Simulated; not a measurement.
# CH on GaP (100), part 2 of 3

The task, for GaP: find where and how strongly CH adsorbs.

DFT r2SCAN, scalar-relativistic, plane waves, PAW.

### Step 3. Changing settings: ecutwfc 800 eV, n_extra_bands 8

The input, input.yaml:

```yaml
crystal:
  lattice:
    - [3.8540855109, 0.0, 0.0]
    - [0.0, 3.8540855109, 0.0]
    - [0.0, 0.0, 26.913125]
  atoms:
    - { symbol: P, position: [0.0, 0.5, 0.3158310304] }
    - { symbol: Ga, position: [0.5, 0.5, 0.3664615313] }
    - { symbol: P, position: [0.5, 0.0, 0.4170920322] }
    - { symbol: Ga, position: [0.0, 0.0, 0.4659852639] }
    - { symbol: P, position: [0.0, 0.5, 0.5192366716] }
    - { symbol: Ga, position: [0.5, 0.5, 0.5669493409] }
    - { symbol: C, position: [0.5, 0.5, 0.6353914747], spin: 1.0 }
    - { symbol: H, position: [0.5, 0.5, 0.6754774423] }
basis:
  ecutwfc: "800 eV"
kpoints:
  mp_grid: { grid: [7, 7, 1] }
hamiltonian:
  xc: r2scan
scf:
  occupations: { method: gaussian, width: 0.05 }
  n_extra_bands: 8
output:
  forces: true
  eigenvalues: true
magnetization:
  spin_polarized: true
efield:
  axis: 3
  dipole_correction: true
  ramp_width: 0.04
```

Run with:

```console
$ dft run input.yaml --threads 2 --pin off --max-ram 5120MiB --backend cpu --events-out ev --progress --plain --runs-dir out
```

Output:

```text
Warning: RAYON_NUM_THREADS=2 ignored (pool sized by the plan → 2); use --threads N
scf.n_extra_bands = 8 over 30 filled bands (N_el = 59.0): the run solves 38 bands
Engine: dft, aarch64-unknown-linux-gnu
Pseudopotentials: kind: paw
Pseudopotential: P, paw, valence charge 5, recommended cutoff 500 eV (meta_gga), P.paw
Pseudopotential: Ga, paw, valence charge 13, recommended cutoff 500 eV (meta_gga), Ga.paw
Pseudopotential: C, paw, valence charge 4, recommended cutoff 500 eV (meta_gga), C.paw
Pseudopotential: H, paw, valence charge 1, recommended cutoff 500 eV (meta_gga), H.paw
Functional definition: r2SCAN
  parameter k0 = 0.174
  parameter k1 = 0.065
  parameter a1 = 4.9479
  exchange = r2scan_x(k0 = k0, k1 = k1, a1 = a1)
  correlation = r2scan_c
Crystal: 8 atoms, lattice volume = 399.767 Å³
Basis set: ecut = 800 eV, 20509 PW (Γ), exchange–correlation on 144×144×1000 points (64 copies of the dense FFT grid, shifted against one another)
Bands: 38, of which v1, the nominal top of the filled ones, is band 30 counted from 1 (29 counted from 0)
Symmetry: 4 space group operations
k-points: 16 of 49
Non-local potential: P, projectors of the file, l = 0: 2, l = 1: 2, l = 2: 2
Non-local potential: Ga, projectors of the file, l = 0: 2, l = 1: 2, l = 2: 3, l = 3: 1
Non-local potential: C, projectors of the file, l = 0: 2, l = 1: 2, l = 2: 1
Non-local potential: H, projectors of the file, l = 0: 2, l = 1: 1
PAW form: soft (Blöchl's): semilocal exchange-correlation on the pseudo side does not see the compensation charge
PAW frozen core: P, regenerated for the run's functional (the file was generated under x = pbe(κ = 0.804, μ = 0.2195149727645171), c = pbe(β = 0.06672455060314922))
PAW frozen core: Ga, regenerated for the run's functional (the file was generated under x = pbe(κ = 0.804, μ = 0.2195149727645171), c = pbe(β = 0.06672455060314922))
PAW frozen core: C, regenerated for the run's functional (the file was generated under x = pbe(κ = 0.804, μ = 0.2195149727645171), c = pbe(β = 0.06672455060314922))
PAW one-centre angular grid: P, 302 points (default); XC on 160 Gauss nodes
PAW one-centre angular grid: Ga, 590 points (default); XC on 160 Gauss nodes
PAW one-centre angular grid: C, 302 points (default); XC on 239 of its mesh's 2573 points in the sphere
PAW one-centre angular grid: H, 302 points (default); XC on 160 Gauss nodes
Initial density: superposition of atomic densities (neutral atoms: chi_scale 0, normalization atom)
Starting moments: Σ|m| = 1 μB on 1 of 8 sites
Initial wavefunctions: pseudopotential atomic-orbital guess
Functional: x = r2scan, c = r2scan; τ floored in thin density (d = 2e-4 eV/Å³)
SCF iter   1: F=—  HF=-13913.118817 eV  |F-HF|=—  |Δ(HF+E_count)|=         —  Δρ=2.16e-2 (↑2.16e-2 ↓1.91e-2)  dr2=1.08e1  dr2_τ=1.50e-1  dr2_m=1.84e-1  M=1.244 μB ∫|m|=1.493 μB  β_m=1.00  ethr=3.10e-3  p=-0.000 e·Å  D=-4.72e-9 V/Å  ΔV_dip=0.00 eV  dr2_dipole=1.30e0  V_vac-E_F(+/−)=7.16/7.16 eV  ⟨swp⟩=7.6  Hψ=6076  notcnv=0  defer=14
efield: sawtooth ramp at fractional position 0.9757 (placed from the atoms, in the widest stretch of the axis that holds none; the zero of the levels goes with the place), width 0.0400; the density the first Hamiltonian is built on has a dipole p = -0.000 e·Å; the dipole correction subtracts the counter field D = -4.72e-9 V/Å, which shifts the + side's vacuum level by +0.00 eV against the − side's; the planar-averaged density in the ramp window peaks in size at 9.4e-9 e/Å³
preconditioner: auto → LDOS  [metal: Δε(μ)=0.029 eV  Ē_g=13.523 eV  σ=0.050 eV  W_gap=0.30  n_scr=52 (ndim 8)  ℏωp=14.3 eV  f_vac=0.556  D(μ)=3.64/eV (n_scr^D=10)]
spin=Collinear: LDOS preconditioning applied to the charge; magnetization (m = ρ↑ − ρ↓) channel mixes plain (no charge-response kernel on spin).
SCF iter   2: F=—  HF=-13912.565536 eV  |F-HF|=—  |Δ(HF+E_count)|=   5.53e-1  Δρ=1.50e-2 (↑1.50e-2 ↓1.13e-2)  dr2=3.60e0  dr2_τ=1.20e-2  dr2_m=9.36e-2  M=1.452 μB ∫|m|=1.723 μB  β_m=1.00  ethr=3.10e-3  p=0.044 e·Å  D=1.98e-2 V/Å  ΔV_dip=-0.53 eV  dr2_dipole=2.65e-1  V_vac-E_F(+/−)=6.54/7.08 eV  ⟨swp⟩=3.3  Hψ=2525  notcnv=0  defer=81  κ⁻¹=1.0e0(r=1)
SCF iter   3: F=—  HF=-13912.194969 eV  |F-HF|=—  |Δ(HF+E_count)|=   3.71e-1  Δρ=6.38e-3 (↑6.38e-3 ↓5.30e-3)  dr2=3.63e-1  dr2_τ=1.00e-2  dr2_m=3.53e-2  M=1.513 μB ∫|m|=1.978 μB  β_m=1.00  ethr=3.10e-3  p=0.114 e·Å  D=5.16e-2 V/Å  ΔV_dip=-1.39 eV  dr2_dipole=4.83e-2  V_vac-E_F(+/−)=5.58/6.97 eV  ⟨swp⟩=3.5  Hψ=1968  notcnv=0  defer=81  κ⁻¹=6.4e-3(r=2)
SCF iter   4: F=—  HF=-13912.288132 eV  |F-HF|=—  |Δ(HF+E_count)|=   9.32e-2  Δρ=3.41e-3 (↑3.41e-3 ↓3.10e-3)  dr2=3.56e-1  dr2_τ=5.78e-4  dr2_m=8.92e-3  M=1.536 μB ∫|m|=2.141 μB  β_m=1.00  ethr=6.16e-4  p=0.138 e·Å  D=6.24e-2 V/Å  ΔV_dip=-1.68 eV  dr2_dipole=1.30e-1  V_vac-E_F(+/−)=5.17/6.85 eV  ⟨swp⟩=2.6  Hψ=2018  notcnv=0  defer=87  κ⁻¹=5.2e-3(r=3)
SCF iter   5: F=—  HF=-13912.323405 eV  |F-HF|=—  |Δ(HF+E_count)|=   3.53e-2  Δρ=2.78e-3 (↑2.78e-3 ↓2.55e-3)  dr2=4.46e-1  dr2_τ=2.96e-4  dr2_m=2.62e-3  M=1.554 μB ∫|m|=2.206 μB  β_m=1.20  ethr=6.03e-4  p=0.139 e·Å  D=6.28e-2 V/Å  ΔV_dip=-1.69 eV  dr2_dipole=1.83e-1  V_vac-E_F(+/−)=5.12/6.81 eV  ⟨swp⟩=1.9  Hψ=1272  notcnv=0  defer=87
Mixer restart at iter 5: flushing history
spin-set hold released at iteration 5 (site moments contracting): the magnetisation degrees of freedom join the quasi-Newton model from the next iteration; the mixer history was flushed
SCF iter   6: F=—  HF=-13912.321197 eV  |F-HF|=—  |Δ(HF+E_count)|=   2.21e-3  Δρ=1.86e-3 (↑1.86e-3 ↓1.86e-3)  dr2=3.16e-1  dr2_τ=1.63e-4  dr2_m=6.43e-5  M=1.542 μB ∫|m|=2.232 μB  β_m=1.20  ethr=6.03e-4  p=0.156 e·Å  D=7.06e-2 V/Å  ΔV_dip=-1.90 eV  dr2_dipole=1.35e-1  V_vac-E_F(+/−)=4.89/6.79 eV  ⟨swp⟩=1.8  Hψ=1283  notcnv=0  defer=87  κ⁻¹=1.0e0(r=1)
SCF iter   7: F=—  HF=-13912.318028 eV  |F-HF|=—  |Δ(HF+E_count)|=   3.17e-3  Δρ=1.23e-3 (↑1.23e-3 ↓1.12e-3)  dr2=2.02e-2  dr2_τ=1.82e-4  dr2_m=1.04e-3  M=1.399 μB ∫|m|=2.258 μB  β_m=1.20  ethr=5.36e-4  p=0.218 e·Å  D=9.86e-2 V/Å  ΔV_dip=-2.65 eV  dr2_dipole=2.75e-3  V_vac-E_F(+/−)=4.04/6.70 eV  ⟨swp⟩=3.4  Hψ=2005  notcnv=0  defer=86  κ⁻¹=6.5e-3(r=2)
SCF iter   8: F=—  HF=-13912.322937 eV  |F-HF|=—  |Δ(HF+E_count)|=   4.91e-3  Δρ=3.60e-4 (↑3.60e-4 ↓3.27e-4)  dr2=1.77e-3  dr2_τ=9.84e-6  dr2_m=8.53e-5  M=1.384 μB ∫|m|=2.258 μB  β_m=1.20  ethr=3.42e-5  p=0.199 e·Å  D=9.02e-2 V/Å  ΔV_dip=-2.43 eV  dr2_dipole=6.80e-6  V_vac-E_F(+/−)=4.28/6.71 eV  ⟨swp⟩=2.8  Hψ=2340  notcnv=0  defer=93  κ⁻¹=2.1e-3(r=3)
SCF iter   9: F=—  HF=-13912.323479 eV  |F-HF|=—  |Δ(HF+E_count)|=   5.43e-4  Δρ=1.59e-4 (↑1.59e-4 ↓1.58e-4)  dr2=6.52e-4  dr2_τ=2.66e-6  dr2_m=1.44e-5  M=1.371 μB ∫|m|=2.272 μB  β_m=1.20  ethr=2.99e-6  p=0.194 e·Å  D=8.80e-2 V/Å  ΔV_dip=-2.37 eV  dr2_dipole=9.03e-7  V_vac-E_F(+/−)=4.33/6.70 eV  ⟨swp⟩=2.2  Hψ=1943  notcnv=0  defer=93  κ⁻¹=4.0e-4(r=4)
SCF iter  10: F=—  HF=-13912.323558 eV  |F-HF|=—  |Δ(HF+E_count)|=   7.81e-5  Δρ=7.20e-5 (↑7.20e-5 ↓6.85e-5)  dr2=1.71e-4  dr2_τ=8.07e-7  dr2_m=2.90e-6  M=1.368 μB ∫|m|=2.280 μB  β_m=1.20  ethr=1.11e-6  p=0.193 e·Å  D=8.72e-2 V/Å  ΔV_dip=-2.35 eV  dr2_dipole=4.63e-7  V_vac-E_F(+/−)=4.33/6.68 eV  ⟨swp⟩=2.0  Hψ=1551  notcnv=0  defer=93  κ⁻¹=1.4e-4(r=5)
SCF iter  11: F=—  HF=-13912.323566 eV  |F-HF|=—  |Δ(HF+E_count)|=   8.79e-6  Δρ=4.65e-5 (↑4.65e-5 ↓3.33e-5)  dr2=2.98e-5  dr2_τ=1.52e-7  dr2_m=2.06e-6  M=1.368 μB ∫|m|=2.279 μB  β_m=1.20  ethr=2.90e-7  p=0.192 e·Å  D=8.69e-2 V/Å  ΔV_dip=-2.34 eV  dr2_dipole=1.89e-7  V_vac-E_F(+/−)=4.32/6.66 eV  ⟨swp⟩=2.0  Hψ=1550  notcnv=0  defer=93  κ⁻¹=2.0e-5(r=6)
SCF iter  12: F=—  HF=-13912.323555 eV  |F-HF|=—  |Δ(HF+E_count)|=   1.12e-5  Δρ=3.03e-5 (↑3.03e-5 ↓2.09e-5)  dr2=1.24e-5  dr2_τ=3.84e-8  dr2_m=2.53e-7  M=1.370 μB ∫|m|=2.276 μB  β_m=1.20  ethr=5.05e-8  p=0.191 e·Å  D=8.67e-2 V/Å  ΔV_dip=-2.33 eV  dr2_dipole=6.09e-8  V_vac-E_F(+/−)=4.33/6.66 eV  ⟨swp⟩=2.6  Hψ=1597  notcnv=0  defer=93  κ⁻¹=5.8e-6(r=7)
SCF iter  13: F=—  HF=-13912.323562 eV  |F-HF|=—  |Δ(HF+E_count)|=   6.61e-6  Δρ=1.67e-5 (↑1.33e-5 ↓1.67e-5)  dr2=4.04e-6  dr2_τ=1.24e-8  dr2_m=5.67e-8  M=1.371 μB ∫|m|=2.275 μB  β_m=1.20  ethr=2.09e-8  p=0.191 e·Å  D=8.65e-2 V/Å  ΔV_dip=-2.33 eV  dr2_dipole=4.25e-8  V_vac-E_F(+/−)=4.33/6.65 eV  ⟨swp⟩=2.8  Hψ=1623  notcnv=0  defer=93  κ⁻¹=1.4e-6(r=8)
SCF iter  14: F=—  HF=-13912.323563 eV  |F-HF|=—  |Δ(HF+E_count)|=   1.14e-6  Δρ=7.96e-6 (↑5.96e-6 ↓7.96e-6)  dr2=1.00e-6  dr2_τ=4.52e-9  dr2_m=2.44e-8  M=1.370 μB ∫|m|=2.275 μB  β_m=1.20  ethr=6.85e-9  p=0.191 e·Å  D=8.63e-2 V/Å  ΔV_dip=-2.32 eV  dr2_dipole=9.84e-8  V_vac-E_F(+/−)=4.33/6.65 eV  ⟨swp⟩=2.0  Hψ=1550  notcnv=0  defer=93  κ⁻¹=4.7e-7(r=8)
SCF iter  15: F=—  HF=-13912.323563 eV  |F-HF|=—  |Δ(HF+E_count)|=   2.32e-7  Δρ=4.51e-6 (↑4.51e-6 ↓4.27e-6)  dr2=3.25e-7  dr2_τ=2.15e-9  dr2_m=1.56e-9  M=1.370 μB ∫|m|=2.275 μB  β_m=1.20  ethr=1.69e-9  p=0.191 e·Å  D=8.63e-2 V/Å  ΔV_dip=-2.32 eV  dr2_dipole=3.78e-8  V_vac-E_F(+/−)=4.33/6.65 eV  ⟨swp⟩=2.4  Hψ=1559  notcnv=0  defer=93  κ⁻¹=3.8e-6(r=8)
SCF iter  16: F=—  HF=-13912.323563 eV  |F-HF|=—  |Δ(HF+E_count)|=   2.39e-7  Δρ=2.07e-6 (↑1.88e-6 ↓2.07e-6)  dr2=4.07e-8  dr2_τ=6.26e-10  dr2_m=3.95e-9  M=1.370 μB ∫|m|=2.275 μB  β_m=1.20  ethr=1.69e-10  p=0.191 e·Å  D=8.63e-2 V/Å  ΔV_dip=-2.32 eV  dr2_dipole=1.20e-9  V_vac-E_F(+/−)=4.33/6.65 eV  ⟨swp⟩=14.9  Hψ=7729  notcnv=0  κ⁻¹=2.8e-5(r=8)
SCF iter  17: F=-13912.323563 eV  HF=-13912.323563 eV  |F-HF|=1.75e-9  |Δ(HF+E_count)|=   6.51e-8  Δρ=6.90e-7 (↑6.90e-7 ↓6.17e-7)  dr2=9.54e-9  dr2_τ=3.60e-11  dr2_m=3.51e-10  M=1.370 μB ∫|m|=2.275 μB  ethr=6.90e-11  p=0.191 e·Å  D=8.63e-2 V/Å  ΔV_dip=-2.32 eV  dr2_dipole=5.05e-12  V_vac-E_F(+/−)=4.33/6.65 eV  ⟨swp⟩=6.8  Hψ=4853  notcnv=0
SCF 1 converged in 17 iterations: F = -13912.323563 eV  dr2 = 9.54e-9
this state was not tested for a lower state beside it, because the mixer in use, unlike msr1, does not test its closes by its own steps (another_mixer; see scf.mixing.algorithm and scf.lower_state_search)
SCF converged after 17 iterations
Magnetization: 1.3701 μB (30.1850 up, 28.8150 down)
Absolute magnetization: 2.2747 μB (∫|ρ↑−ρ↓|, with the PAW one-centre terms)
Spin contamination: 0.4383 ħ² per cell (⟨S²⟩ above its minimum at these occupations)
Per-site moments (μB) at R_I (Å): [(-0.1310270330799763, 0.973555989207499), (0.0024719846369685426, 0.973555989207499), (-0.02145165712252473, 0.9625497010932671), (-0.004396369844418535, 0.9625497010932671), (0.023962148260753907, 0.9552202363711915), (0.0026325651157459635, 0.7598215771682764), (0.3187326904439191, 0.4450209459154588), (-0.01652456532944071, 0.4450209459154588)]
Free energy (F): -13912.323563 eV
Harris-Foulkes:  -13912.323563 eV  (|F-HF|=1.75e-9)
Internal energy: -13912.321015 eV  (E = F + TS)
E sigma→0 (E₀):  -13912.322289 eV
Entropy (-TS):   -0.002548 eV (-0.319 meV/atom)
Fermi energy:    -1.376537 eV
Dipole field:    D = 0.086287 V/Å  (p = 0.190629 e·Å, saw-weighted, corrected)
Work function:   Φ+ = 4.3271 eV   Φ− = 6.6493 eV
Levels:          The Fermi level and band energies are counted from a zero that moves with the ramp; work functions are not
--- Per-component energies (eV) ---
  E_band       = -682.477321
  E_kinetic    = 649.318774
  E_local      = -48526.042046  (includes V_loc(G=0)·N_el)
  E_nonlocal   = 1409.674530
  E_hartree    = 23753.664376
  E_xc         = -413.423209
  E_vxc        = -445.208507  (∫ρ·V_xc dr)
  E_paw        = -7839.264621  (= ΣΔE_a)
  E_vpaw       = -1304.234774  (= ΣTr[D̂ρ^β])
  E_aug_tail   = 0.000002  (compensation charges beyond the density's cutoff)
  E_vtau       = 23.002773  (kinetic-family band-sum trace: ∫τ·v_τ [+ j·A + Jᵃ·Aᵃ] dr)
  E_efield     = 0.008224  (sawtooth field / dipole correction)
  E_vefield    = 3.670760  (∫n·V_field dr)
  E_ewald      = 17055.999465
  E_core_change = -2.256510  (= ΣΔE_core)
  E_smearing   = -0.002548  (= −TS)
  E_closure    = -0.000000  (closes the sum)
  Σ components = -13912.323563   (vs F -13912.323563, Δ=0.00e0)
--- Forces (eV/Å), atoms counted from 1 ---
  atom   1  P      0.00000000     0.00000000     0.22110893
  atom   2  Ga    -0.00000000     0.00000000    -0.58719307
  atom   3  P      0.00000000     0.00000000     0.36718713
  atom   4  Ga     0.00000000     0.00000000     0.00511280
  atom   5  P     -0.00000000     0.00000000    -0.00680159
  atom   6  Ga     0.00000000     0.00000000     0.00699517
  atom   7  C      0.00000000     0.00000000     0.00010597
  atom   8  H     -0.00000000     0.00000000    -0.00660116
  max |Σ_I F_I| component: 8.58e-5 eV/Å
--- Band table (eV; the first three rows and the last of 32) ---
  k-point 0 ↑: bands = ["-17.0752", "-16.9152", "-16.7857", "-16.7838", "-16.7808", "-16.6217", "-16.5356", "-16.5181", "-16.4708", "-16.4323", "-15.8420", "-15.7760", "-15.7114", "-15.6811", "-15.6347", "-14.2784", "-13.7092", "-12.8161", "-10.9459", "-8.3557", "-6.3994", "-4.1854", "-4.1099", "-3.8894", "-3.1565", "-2.7534", "-2.1381", "-2.1121", "-1.6028", "-1.4069", "0.1646", "0.4603", "0.8633", "1.2960", "1.9731", "2.7518", "2.7802", "3.2322"]
  k-point 1 ↑: bands = ["-17.0735", "-16.9141", "-16.7872", "-16.7834", "-16.7826", "-16.6164", "-16.5452", "-16.5178", "-16.4685", "-16.4346", "-15.8423", "-15.7791", "-15.7109", "-15.6795", "-15.6374", "-14.1519", "-13.6266", "-12.7016", "-10.9274", "-8.2852", "-6.5130", "-4.8898", "-4.1328", "-4.0777", "-3.3424", "-3.0889", "-2.5594", "-2.0709", "-1.4270", "-1.4154", "-0.4191", "0.6218", "1.4102", "1.8471", "2.2250", "2.8330", "3.0849", "3.3094"]
  k-point 2 ↑: bands = ["-17.0698", "-16.9119", "-16.7903", "-16.7866", "-16.7828", "-16.6065", "-16.5640", "-16.5172", "-16.4628", "-16.4398", "-15.8523", "-15.7745", "-15.7100", "-15.6759", "-15.6433", "-13.8994", "-13.3223", "-12.4258", "-10.9539", "-8.1183", "-7.0986", "-5.8714", "-4.9191", "-3.8062", "-3.6947", "-3.1621", "-2.9204", "-1.9773", "-1.6537", "-1.5089", "-1.0866", "0.5641", "1.4541", "1.6446", "2.8016", "3.4048", "3.9155", "4.1159"]
  k-point 15 ↓: bands = ["-16.9725", "-16.8515", "-16.8042", "-16.7874", "-16.7633", "-16.6017", "-16.5676", "-16.4959", "-16.4658", "-16.4438", "-15.8466", "-15.7766", "-15.7176", "-15.6695", "-15.6414", "-11.8769", "-11.4116", "-11.1890", "-10.2278", "-8.3507", "-8.1701", "-7.4832", "-5.6275", "-5.0596", "-4.7538", "-4.3455", "-3.8809", "-2.3091", "-2.1556", "-1.7376", "0.3605", "1.0687", "1.7163", "1.8378", "2.3670", "3.4009", "3.9116", "4.9038"]
```

It took 2.5 min on 2 threads of Arm Neoverse V2, shared host; peak memory 2.5 GiB.

| run | ending | energy change | gap (eV) | abs. moment (μB) | force (eV/Å) | cycles | time |
| --- | --- | --- | --- | --- | --- | --- | --- |
| step 2 | converged | 0 | 0.00 | 2.27 | 0.59 | - | 4 min |
| variant | converged | -1.2 meV/atom | 0.00 | 2.27 | 0.59 | 17 | 2.5 min |

Changing the cutoff moves the energy by -1.2 meV/atom. More plane waves (800 against 500 eV) lower the energy, so the reference carries at least that much basis error.

(Part 2 of 3 ends here.)
